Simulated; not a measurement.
# RbBr: stiffness from strained cells, part 2 of 3

Aim: the elastic tensor from the stress of slightly strained cells, and the moduli that follow. Runs: cell and atoms relaxed (PAW); elastic constants (PAW); reference run (PAW); unstrained (PAW); in-plane strain -0.02, out-of-plane length and atoms relaxed (PAW); film at in-plane strain -0.02 (PAW); in-plane strain -0.01, out-of-plane length and atoms relaxed (PAW); film at in-plane strain -0.01 (PAW); in-plane strain -0.005, out-of-plane length and atoms relaxed (PAW); film at in-plane strain -0.005 (PAW); in-plane strain +0.005, out-of-plane length and atoms relaxed (PAW); film at in-plane strain +0.005 (PAW); in-plane strain +0.01, out-of-plane length and atoms relaxed (PAW); film at in-plane strain +0.01 (PAW); in-plane strain +0.02, out-of-plane length and atoms relaxed (PAW); film at in-plane strain +0.02 (PAW).

DFT r²SCAN. Earlier steps stand in the parts before.

## (5) Reference run, band extrema, PAW

Input file input.yaml:

```yaml
crystal:
  lattice:
    - [4.1260773, 0.0, 0.0]
    - [0.0, 4.1260773, 0.0]
    - [0.0, 0.0, 4.1260773]
  atoms:
    - { symbol: Rb, position: [0.0, 0.0, 0.0] }
    - { symbol: Br, position: [0.5, 0.5, 0.5] }
kpoints:
  mp_grid: { grid: [6, 6, 6] }
scf:
  occupations: { method: fixed }
hamiltonian:
  xc: r2scan
  pseudopotentials: { kind: paw }
output:
  eigenstates:
    kpoints:
      - [0.0, 0.0, 0.0]
      - [0.003283428, 0.0, 0.0]
      - [0.006566856, 0.0, 0.0]
      - [0.013133712, 0.0, 0.0]
      - [0.0, 0.003283428, 0.0]
      - [0.0, 0.006566856, 0.0]
      - [0.0, 0.013133712, 0.0]
      - [0.0, 0.0, 0.003283428]
      - [0.0, 0.0, 0.006566856]
      - [0.0, 0.0, 0.013133712]
      - [0.002321734, 0.002321734, 0.0]
      - [0.004643468, 0.004643468, 0.0]
      - [0.009286937, 0.009286937, 0.0]
      - [0.001895688, 0.001895688, 0.001895688]
      - [0.003791376, 0.003791376, 0.003791376]
      - [0.007582752, 0.007582752, 0.007582752]
      - [0.001340454, 0.001340454, -0.002680908]
      - [0.002680908, 0.002680908, -0.005361815]
      - [0.005361815, 0.005361815, -0.010723631]
      - [0.0, -0.5, -0.5]
      - [0.003283428, -0.5, -0.5]
      - [0.006566856, -0.5, -0.5]
      - [0.013133712, -0.5, -0.5]
      - [0.0, -0.496716572, -0.5]
      - [0.0, -0.493433144, -0.5]
      - [0.0, -0.486866288, -0.5]
      - [0.0, -0.5, -0.496716572]
      - [0.0, -0.5, -0.493433144]
      - [0.0, -0.5, -0.486866288]
      - [0.002321734, -0.497678266, -0.5]
      - [0.004643468, -0.495356532, -0.5]
      - [0.009286937, -0.490713063, -0.5]
      - [0.0, -0.497678266, -0.497678266]
      - [0.0, -0.495356532, -0.495356532]
      - [0.0, -0.490713063, -0.490713063]
      - [0.001895688, -0.498104312, -0.498104312]
      - [0.003791376, -0.496208624, -0.496208624]
      - [0.007582752, -0.492417248, -0.492417248]
      - [0.001340454, -0.498659546, -0.502680908]
      - [0.002680908, -0.497319092, -0.505361815]
      - [0.005361815, -0.494638185, -0.510723631]
      - [0.0, 0.0, 0.0]
      - [0.003283428, 0.0, 0.0]
      - [0.006566856, 0.0, 0.0]
      - [0.013133712, 0.0, 0.0]
      - [0.0, 0.003283428, 0.0]
      - [0.0, 0.006566856, 0.0]
      - [0.0, 0.013133712, 0.0]
      - [0.0, 0.0, 0.003283428]
      - [0.0, 0.0, 0.006566856]
      - [0.0, 0.0, 0.013133712]
      - [0.002321734, 0.002321734, 0.0]
      - [0.004643468, 0.004643468, 0.0]
      - [0.009286937, 0.009286937, 0.0]
      - [0.001895688, 0.001895688, 0.001895688]
      - [0.003791376, 0.003791376, 0.003791376]
      - [0.007582752, 0.007582752, 0.007582752]
      - [0.001340454, 0.001340454, -0.002680908]
      - [0.002680908, 0.002680908, -0.005361815]
      - [0.005361815, 0.005361815, -0.010723631]
    de_dk: true
    e_range: [-3, 7.829203823749]
checkpoint:
  read: ck
```

On the command line:

```console
dft run input.yaml --threads 1 --pin off --max-ram 3072MiB --backend cpu --events-out ev --progress --plain --runs-dir out
```

The program printed (excerpt; [...] marks lines left out):

```text
[...]
Pseudopotentials: kind: paw
Pseudopotential: Rb, paw, valence charge 9, recommended cutoff 500 eV (meta_gga), Rb.paw
Pseudopotential: Br, paw, valence charge 7, recommended cutoff 500 eV (meta_gga), Br.paw
Functional definition: r2SCAN
[...]
Crystal: 2 atoms, lattice volume = 70.244 Å³
Basis set: ecut = 500 eV, 1791 PW (Γ), exchange–correlation on 128×128×128 points (64 copies of the dense FFT grid, shifted against one another)
[...]
NSCF: frozen V_eff on 60 k-points
SCF converged after 6 iterations
Free energy (F): -6074.787851 eV
[...]
E sigma→0 (E₀):  -6074.787851 eV
Fermi energy:    2.357714 eV
[...]
--- Band table (eV; the first three rows and the last of 20) ---
  k-point 0: bands = ["-23.5647", "-10.6852", "-6.9842", "-6.9842", "-6.9842", "2.2042", "2.2042", "2.2042", "7.1869", "8.4749", "8.4749", "13.0757"]
[...]
```

Wall time 4.6 s (1 thread of Intel Xeon Platinum 8488C (Sapphire Rapids), shared host); peak memory 0.43 GiB.

## (6) Unstrained, PAW

Input file input.yaml:

```yaml
crystal:
  lattice:
    - [4.1260773, 0.0, 0.0]
    - [0.0, 4.1260773, 0.0]
    - [0.0, 0.0, 4.1260773]
  atoms:
    - { symbol: Rb, position: [0.0, 0.0, 0.0] }
    - { symbol: Br, position: [0.5, 0.5, 0.5] }
kpoints:
  mp_grid: { grid: [6, 6, 6] }
scf:
  occupations: { method: fixed }
  convergence: { dr2_threshold: 1.0e-10 }
hamiltonian:
  xc: r2scan
  pseudopotentials: { kind: paw }
output:
  forces: true
  stress: true
  eigenstates:
    kpoints:
      - [0.0, 0.0, 0.0]
      - [0.0, 0.5, 0.5]
      - [0.5, 0.0, 0.5]
      - [0.5, 0.5, 0.0]
      - [-0.5, -0.5, -0.5]
      - [0.0, -0.5, 0.0]
      - [0.0, 0.0, -0.5]
      - [-0.5, 0.0, 0.0]
  eigenvalues: true
```

On the command line:

```console
dft run input.yaml --threads 1 --pin off --max-ram 3072MiB --backend cpu --events-out ev --progress --plain --runs-dir out
```

The program printed (excerpt; [...] marks lines left out):

```text
[...]
[... 4 set-up lines as earlier in the session ...]
[...]
Crystal: 2 atoms, lattice volume = 70.244 Å³
Basis set: ecut = 500 eV, 1791 PW (Γ), exchange–correlation on 128×128×128 points (64 copies of the dense FFT grid, shifted against one another)
[...]
  atom   2  Br     0.00000000    -0.00000000    -0.00000000
[...]
--- Stress (GPa, compression-positive) ---
        0.024328       0.000000       0.000000
       -0.000000       0.024328       0.000000
        0.000000      -0.000000       0.024328
  P = ⅓ Tr σ = 0.0243 GPa (0.243 kbar)
--- Band table (eV; the first three rows and the last of 20) ---
  k-point 0: bands = ["-23.5647", "-10.6852", "-6.9842", "-6.9842", "-6.9842", "2.2042", "2.2042", "2.2042", "7.1869", "8.4749", "8.4749", "13.0757"]
[...]
```

Run time: 3.1 s. Hardware: 1 thread of Intel Xeon Platinum 8488C (Sapphire Rapids), shared host; peak memory 0.46 GiB.

## (7) In-plane strain -0.02, out-of-plane length and atoms relaxed, PAW

Input file input.yaml:

```yaml
crystal:
  lattice:
    - [4.043555754, 0.0, 0.0]
    - [0.0, 4.043555754, 0.0]
    - [0.0, 0.0, 4.1755902276]
  atoms:
    - { symbol: Rb, position: [0.0, 0.0, 0.0] }
    - { symbol: Br, position: [0.5, 0.5, 0.5] }
kpoints:
  mp_grid: { grid: [6, 6, 6] }
scf:
  occupations: { method: fixed }
hamiltonian:
  xc: r2scan
  pseudopotentials: { kind: paw }
relax:
  f_tol: 0.002
  max_steps: 80
  cell: { fix: [a, b, gamma] }
output:
  forces: true
  stress: true
```

On the command line:

```console
dft run input.yaml --threads 1 --pin off --max-ram 3072MiB --backend cpu --events-out ev --progress --plain --runs-dir out
```

The program printed (excerpt; [...] marks lines left out):

```text
[...]
[... 4 set-up lines as earlier in the session ...]
[...]
Crystal: 2 atoms, lattice volume = 68.272 Å³
Basis set: ecut = 500 eV, 1767 PW (Γ), exchange–correlation on 120×120×128 points (64 copies of the dense FFT grid, shifted against one another)
[...]
  P = ⅓ Tr σ = 0.6141 GPa (6.141 kbar)
--- Relaxed structure (3 steps of the walk, 3 accepted, 1 SCFs on fresh bases) ---
  F+E_penalty+E_count = -6074.77983757 eV   max|allowed force component| = 8.135e-31 eV/Å   (the final SCF, on the basis selected at the relaxed cell)
  cell:  # Å, volume = 68.0710 Å³
    - [4.043555754, 0.0, 0.0]
    - [0.0, 4.043555754, 0.0]
    - [0.0, 0.0, 4.163274028990216]
  atoms:
    - { symbol: Rb, position: [-2.9768507929841566e-36, -3.7210634911218987e-37, 0.0] }
    - { symbol: Br, position: [0.5, 0.5, 0.5] }
```

Wall time 12 s (1 thread of Intel Xeon Platinum 8488C (Sapphire Rapids), shared host); peak memory 0.51 GiB.

The steps of the relaxation:

| step | energy from step 1 (eV/cell) | largest force component (eV/Å) | pressure (GPa) | volume (Å³) |
| --- | --- | --- | --- | --- |
| 1 | 0.0000 | 0.0000 | 0.55 | 68.27 |
| 2 | -0.0001 | 0.0000 | 0.58 | 68.18 |
| 3 | -0.0001 | 0.0000 | 0.61 | 68.07 |
| 4 | -0.0001 | 0.0000 | 0.61 | 68.07 |

Step 1 is the start. Step 4 repeats the geometry before on a plane-wave basis chosen anew for that cell, so the energy can jump there without any move; the table keeps such jumps.

| input's cell | before | after | change |
| --- | --- | --- | --- |
| a (Å) | 4.044 | 4.044 | +0.0 % |
| b (Å) | 4.044 | 4.044 | +0.0 % |
| c (Å) | 4.176 | 4.163 | -0.3 % |
| volume (Å³/atom) | 34.14 | 34.04 | -0.3 % |

## (8) Film at in-plane strain -0.02, PAW

Input file input.yaml:

```yaml
crystal:
  lattice:
    - [4.043555754, 0.0, 0.0]
    - [0.0, 4.043555754, 0.0]
    - [0.0, 0.0, 4.16327402899]
  atoms:
    - { symbol: Rb, position: [0.0, 0.0, 0.0] }
    - { symbol: Br, position: [0.5, 0.5, 0.5] }
kpoints:
  mp_grid: { grid: [6, 6, 6] }
scf:
  occupations: { method: fixed }
  convergence: { dr2_threshold: 1.0e-10 }
hamiltonian:
  xc: r2scan
  pseudopotentials: { kind: paw }
output:
  forces: true
  stress: true
  eigenstates:
    kpoints:
      - [0.0, 0.0, 0.0]
      - [0.0, 0.5, 0.5]
      - [0.5, 0.0, 0.5]
      - [0.5, 0.5, 0.0]
      - [-0.5, -0.5, -0.5]
      - [0.0, -0.5, 0.0]
      - [0.0, 0.0, -0.5]
      - [-0.5, 0.0, 0.0]
  eigenvalues: true
```

On the command line:

```console
dft run input.yaml --threads 1 --pin off --max-ram 3072MiB --backend cpu --events-out ev --progress --plain --runs-dir out
```

The program printed (excerpt; [...] marks lines left out):

```text
[...]
[... 4 set-up lines as earlier in the session ...]
[...]
Crystal: 2 atoms, lattice volume = 68.071 Å³
Basis set: ecut = 500 eV, 1767 PW (Γ), exchange–correlation on 120×120×128 points (64 copies of the dense FFT grid, shifted against one another)
[...]
  atom   2  Br     0.00000000     0.00000000     0.00000000
[...]
--- Stress (GPa, compression-positive) ---
        0.921165       0.000000       0.000000
        0.000000       0.921165       0.000000
        0.000000       0.000000      -0.000015
  P = ⅓ Tr σ = 0.6141 GPa (6.141 kbar)
--- Band table (eV; the first three rows and the last of 40) ---
  k-point 0: bands = ["-23.2624", "-10.4745", "-6.6917", "-6.6672", "-6.6672", "2.3684", "2.5219", "2.5219", "7.5627", "8.6493", "8.7624", "13.3397"]
[...]
```

Wall time 4.8 s (1 thread of Intel Xeon Platinum 8488C (Sapphire Rapids), shared host); peak memory 0.5 GiB.

## (9) In-plane strain -0.01, out-of-plane length and atoms relaxed, PAW

Input file input.yaml:

```yaml
crystal:
  lattice:
    - [4.084816527, 0.0, 0.0]
    - [0.0, 4.084816527, 0.0]
    - [0.0, 0.0, 4.1508337638]
  atoms:
    - { symbol: Rb, position: [0.0, 0.0, 0.0] }
    - { symbol: Br, position: [0.5, 0.5, 0.5] }
kpoints:
  mp_grid: { grid: [6, 6, 6] }
scf:
  occupations: { method: fixed }
hamiltonian:
  xc: r2scan
  pseudopotentials: { kind: paw }
relax:
  f_tol: 0.002
  max_steps: 80
  cell: { fix: [a, b, gamma] }
output:
  forces: true
  stress: true
```

On the command line:

```console
dft run input.yaml --threads 1 --pin off --max-ram 3072MiB --backend cpu --events-out ev --progress --plain --runs-dir out
```

The program printed (excerpt; [...] marks lines left out):

```text
[...]
[... 4 set-up lines as earlier in the session ...]
[...]
Crystal: 2 atoms, lattice volume = 69.260 Å³
Basis set: ecut = 500 eV, 1767 PW (Γ), exchange–correlation on 120×120×128 points (64 copies of the dense FFT grid, shifted against one another)
[...]
  P = ⅓ Tr σ = 0.2898 GPa (2.898 kbar)
--- Relaxed structure (2 steps of the walk, 2 accepted, 1 SCFs on fresh bases) ---
  F+E_penalty+E_count = -6074.78579049 eV   max|allowed force component| = 6.903e-31 eV/Å   (the final SCF, on the basis selected at the relaxed cell)
  cell:  # Å, volume = 69.2157 Å³
    - [4.084816527, 0.0, 0.0]
    - [0.0, 4.084816527, 0.0]
    - [0.0, 0.0, 4.148196041774404]
  atoms:
    - { symbol: Rb, position: [-5.1568677876962066e-36, -7.366953982423152e-37, 0.0] }
    - { symbol: Br, position: [0.5, 0.5, 0.5] }
```

Run time: 8 s. Hardware: 1 thread of Intel Xeon Platinum 8488C (Sapphire Rapids), shared host; peak memory 0.52 GiB.

The steps of the relaxation:

| step | energy from step 1 (eV/cell) | largest force component (eV/Å) | pressure (GPa) | volume (Å³) |
| --- | --- | --- | --- | --- |
| 1 | 0.0000 | 0.0000 | 0.28 | 69.26 |
| 2 | 0.0000 | 0.0000 | 0.29 | 69.22 |
| 3 | 0.0000 | 0.0000 | 0.29 | 69.22 |

Step 1 is the start. Step 3 repeats the geometry before on a plane-wave basis chosen anew for that cell, so the energy can jump there without any move; the table keeps such jumps.

| input's cell | before | after | change |
| --- | --- | --- | --- |
| a (Å) | 4.085 | 4.085 | +0.0 % |
| b (Å) | 4.085 | 4.085 | +0.0 % |
| c (Å) | 4.151 | 4.148 | -0.1 % |
| volume (Å³/atom) | 34.63 | 34.61 | -0.1 % |

## (10) Film at in-plane strain -0.01, PAW

Input file input.yaml:

```yaml
crystal:
  lattice:
    - [4.084816527, 0.0, 0.0]
    - [0.0, 4.084816527, 0.0]
    - [0.0, 0.0, 4.14819604177]
  atoms:
    - { symbol: Rb, position: [0.0, 0.0, 0.0] }
    - { symbol: Br, position: [0.5, 0.5, 0.5] }
kpoints:
  mp_grid: { grid: [6, 6, 6] }
scf:
  occupations: { method: fixed }
  convergence: { dr2_threshold: 1.0e-10 }
hamiltonian:
  xc: r2scan
  pseudopotentials: { kind: paw }
output:
  forces: true
  stress: true
  eigenstates:
    kpoints:
      - [0.0, 0.0, 0.0]
      - [0.0, 0.5, 0.5]
      - [0.5, 0.0, 0.5]
      - [0.5, 0.5, 0.0]
      - [-0.5, -0.5, -0.5]
      - [0.0, -0.5, 0.0]
      - [0.0, 0.0, -0.5]
      - [-0.5, 0.0, 0.0]
  eigenvalues: true
```

On the command line:

```console
dft run input.yaml --threads 1 --pin off --max-ram 3072MiB --backend cpu --events-out ev --progress --plain --runs-dir out
```

The program printed (excerpt; [...] marks lines left out):

```text
[...]
[... 4 set-up lines as earlier in the session ...]
[...]
Crystal: 2 atoms, lattice volume = 69.216 Å³
Basis set: ecut = 500 eV, 1759 PW (Γ), exchange–correlation on 120×120×128 points (64 copies of the dense FFT grid, shifted against one another)
[...]
  atom   2  Br     0.00000000     0.00000000     0.00000000
[...]
--- Stress (GPa, compression-positive) ---
        0.449443       0.000000       0.000000
        0.000000       0.449443       0.000000
        0.000000       0.000000      -0.029401
  P = ⅓ Tr σ = 0.2898 GPa (2.898 kbar)
--- Band table (eV; the first three rows and the last of 40) ---
  k-point 0: bands = ["-23.4228", "-10.5876", "-6.8476", "-6.8355", "-6.8355", "2.2735", "2.3539", "2.3539", "7.3634", "8.5500", "8.6125", "13.1933"]
[...]
```

Run time: 4.8 s. Hardware: 1 thread of Intel Xeon Platinum 8488C (Sapphire Rapids), shared host; peak memory 0.49 GiB.

## (11) In-plane strain -0.005, out-of-plane length and atoms relaxed, PAW

Input file input.yaml:

```yaml
crystal:
  lattice:
    - [4.1054469135, 0.0, 0.0]
    - [0.0, 4.1054469135, 0.0]
    - [0.0, 0.0, 4.1384555319]
  atoms:
    - { symbol: Rb, position: [0.0, 0.0, 0.0] }
    - { symbol: Br, position: [0.5, 0.5, 0.5] }
kpoints:
  mp_grid: { grid: [6, 6, 6] }
scf:
  occupations: { method: fixed }
hamiltonian:
  xc: r2scan
  pseudopotentials: { kind: paw }
relax:
  f_tol: 0.002
  max_steps: 80
  cell: { fix: [a, b, gamma] }
output:
  forces: true
  stress: true
```

On the command line:

```console
dft run input.yaml --threads 1 --pin off --max-ram 3072MiB --backend cpu --events-out ev --progress --plain --runs-dir out
```

The program printed (excerpt; [...] marks lines left out):

```text
[...]
[... 4 set-up lines as earlier in the session ...]
[...]
Crystal: 2 atoms, lattice volume = 69.752 Å³
Basis set: ecut = 500 eV, 1791 PW (Γ), exchange–correlation on 120×120×128 points (64 copies of the dense FFT grid, shifted against one another)
[...]
  P = ⅓ Tr σ = 0.1484 GPa (1.484 kbar)
--- Relaxed structure (1 steps of the walk, 1 accepted, 1 SCFs on fresh bases) ---
  F+E_penalty+E_count = -6074.78729404 eV   max|allowed force component| = 3.747e-30 eV/Å   (the final SCF, on the basis selected at the relaxed cell)
  cell:  # Å, volume = 69.7524 Å³
    - [4.1054469135, 0.0, 0.0]
    - [0.0, 4.1054469135, 0.0]
    - [0.0, 0.0, 4.1384555319]
  atoms:
    - { symbol: Rb, position: [0.0, 0.0, 0.0] }
    - { symbol: Br, position: [0.49999999999999994, 0.49999999999999994, 0.5] }
```

Run time: 7.5 s. Hardware: 1 thread of Intel Xeon Platinum 8488C (Sapphire Rapids), shared host; peak memory 0.52 GiB.

Relaxation path:

| step | energy from step 1 (eV/cell) | largest force component (eV/Å) | pressure (GPa) | volume (Å³) |
| --- | --- | --- | --- | --- |
| 1 | 0.0000 | 0.0000 | 0.15 | 69.75 |
| 2 | 0.0000 | 0.0000 | 0.15 | 69.75 |

Step 1 is the start. Step 2 repeats the geometry before on a plane-wave basis chosen anew for that cell, so the energy can jump there without any move; the table keeps such jumps.

| input's cell | before | after | change |
| --- | --- | --- | --- |
| a (Å) | 4.105 | 4.105 | +0.0 % |
| b (Å) | 4.105 | 4.105 | +0.0 % |
| c (Å) | 4.138 | 4.138 | +0.0 % |
| volume (Å³/atom) | 34.88 | 34.88 | +0.0 % |

## (12) Film at in-plane strain -0.005, PAW

Changes to input.yaml since step 11:

```diff
@@ -12,2 +12,3 @@
   occupations: { method: fixed }
+  convergence: { dr2_threshold: 1.0e-10 }
 hamiltonian:
@@ -15,6 +16,2 @@
   pseudopotentials: { kind: paw }
-relax:
-  f_tol: 0.002
-  max_steps: 80
-  cell: { fix: [a, b, gamma] }
 output:
@@ -22 +19,12 @@
   stress: true
+  eigenstates:
+    kpoints:
+      - [0.0, 0.0, 0.0]
+      - [0.0, 0.5, 0.5]
+      - [0.5, 0.0, 0.5]
+      - [0.5, 0.5, 0.0]
+      - [-0.5, -0.5, -0.5]
+      - [0.0, -0.5, 0.0]
+      - [0.0, 0.0, -0.5]
+      - [-0.5, 0.0, 0.0]
+  eigenvalues: true
```

On the command line:

```console
dft run input.yaml --threads 1 --pin off --max-ram 3072MiB --backend cpu --events-out ev --progress --plain --runs-dir out
```

The program printed (excerpt; [...] marks lines left out):

```text
[...]
[... 4 set-up lines as earlier in the session ...]
[...]
Crystal: 2 atoms, lattice volume = 69.752 Å³
Basis set: ecut = 500 eV, 1791 PW (Γ), exchange–correlation on 120×120×128 points (64 copies of the dense FFT grid, shifted against one another)
[...]
  atom   2  Br     0.00000000    -0.00000000    -0.00000000
[...]
--- Stress (GPa, compression-positive) ---
        0.230831       0.000000      -0.000000
        0.000000       0.230831       0.000000
       -0.000000       0.000000      -0.016550
  P = ⅓ Tr σ = 0.1484 GPa (1.484 kbar)
--- Band table (eV; the first three rows and the last of 40) ---
  k-point 0: bands = ["-23.4970", "-10.6391", "-6.9194", "-6.9133", "-6.9133", "2.2344", "2.2761", "2.2761", "7.2711", "8.5085", "8.5416", "13.1295"]
[...]
```

Wall time 4.9 s (1 thread of Intel Xeon Platinum 8488C (Sapphire Rapids), shared host); peak memory 0.5 GiB.

## (13) In-plane strain +0.005, out-of-plane length and atoms relaxed, PAW

Input file input.yaml:

```yaml
crystal:
  lattice:
    - [4.1467076865, 0.0, 0.0]
    - [0.0, 4.1467076865, 0.0]
    - [0.0, 0.0, 4.1136990681]
  atoms:
    - { symbol: Rb, position: [0.0, 0.0, 0.0] }
    - { symbol: Br, position: [0.5, 0.5, 0.5] }
kpoints:
  mp_grid: { grid: [6, 6, 6] }
scf:
  occupations: { method: fixed }
hamiltonian:
  xc: r2scan
  pseudopotentials: { kind: paw }
relax:
  f_tol: 0.002
  max_steps: 80
  cell: { fix: [a, b, gamma] }
output:
  forces: true
  stress: true
  write_density: true
  write_potential: true
  elf: true
  volumetric_format: npy
```

On the command line:

```console
dft run input.yaml --threads 1 --pin off --max-ram 3072MiB --backend cpu --events-out ev --progress --plain --runs-dir out
```

The program printed (excerpt; [...] marks lines left out):

```text
[...]
[... 4 set-up lines as earlier in the session ...]
[...]
Crystal: 2 atoms, lattice volume = 70.736 Å³
Basis set: ecut = 500 eV, 1807 PW (Γ), exchange–correlation on 128×128×128 points (64 copies of the dense FFT grid, shifted against one another)
[...]
--- Relaxed structure (2 steps of the walk, 2 accepted, 1 SCFs on fresh bases) ---
  F+E_penalty+E_count = -6074.78747250 eV   max|allowed force component| = 6.705e-30 eV/Å   (the final SCF, on the basis selected at the relaxed cell)
  cell:  # Å, volume = 70.7921 Å³
    - [4.1467076865, 0.0, 0.0]
    - [0.0, 4.1467076865, 0.0]
    - [0.0, 0.0, 4.116970831906635]
  atoms:
    - { symbol: Rb, position: [8.164124376043568e-37, 9.071249306715076e-38, 0.0] }
    - { symbol: Br, position: [0.5, 0.5, 0.49999999999999994] }
```

It took 10 s on 1 thread of Intel Xeon Platinum 8488C (Sapphire Rapids), shared host; peak memory 0.54 GiB.

Step by step:

| step | energy from step 1 (eV/cell) | largest force component (eV/Å) | pressure (GPa) | volume (Å³) |
| --- | --- | --- | --- | --- |
| 1 | 0.0000 | 0.0000 | -0.09 | 70.74 |
| 2 | 0.0000 | 0.0000 | -0.11 | 70.79 |
| 3 | 0.0000 | 0.0000 | -0.11 | 70.79 |

Step 1 is the start. Step 3 repeats the geometry before on a plane-wave basis chosen anew for that cell, so the energy can jump there without any move; the table keeps such jumps.

| input's cell | before | after | change |
| --- | --- | --- | --- |
| a (Å) | 4.147 | 4.147 | +0.0 % |
| b (Å) | 4.147 | 4.147 | +0.0 % |
| c (Å) | 4.114 | 4.117 | +0.1 % |
| volume (Å³/atom) | 35.37 | 35.40 | +0.1 % |

[end of part 2 of 3]
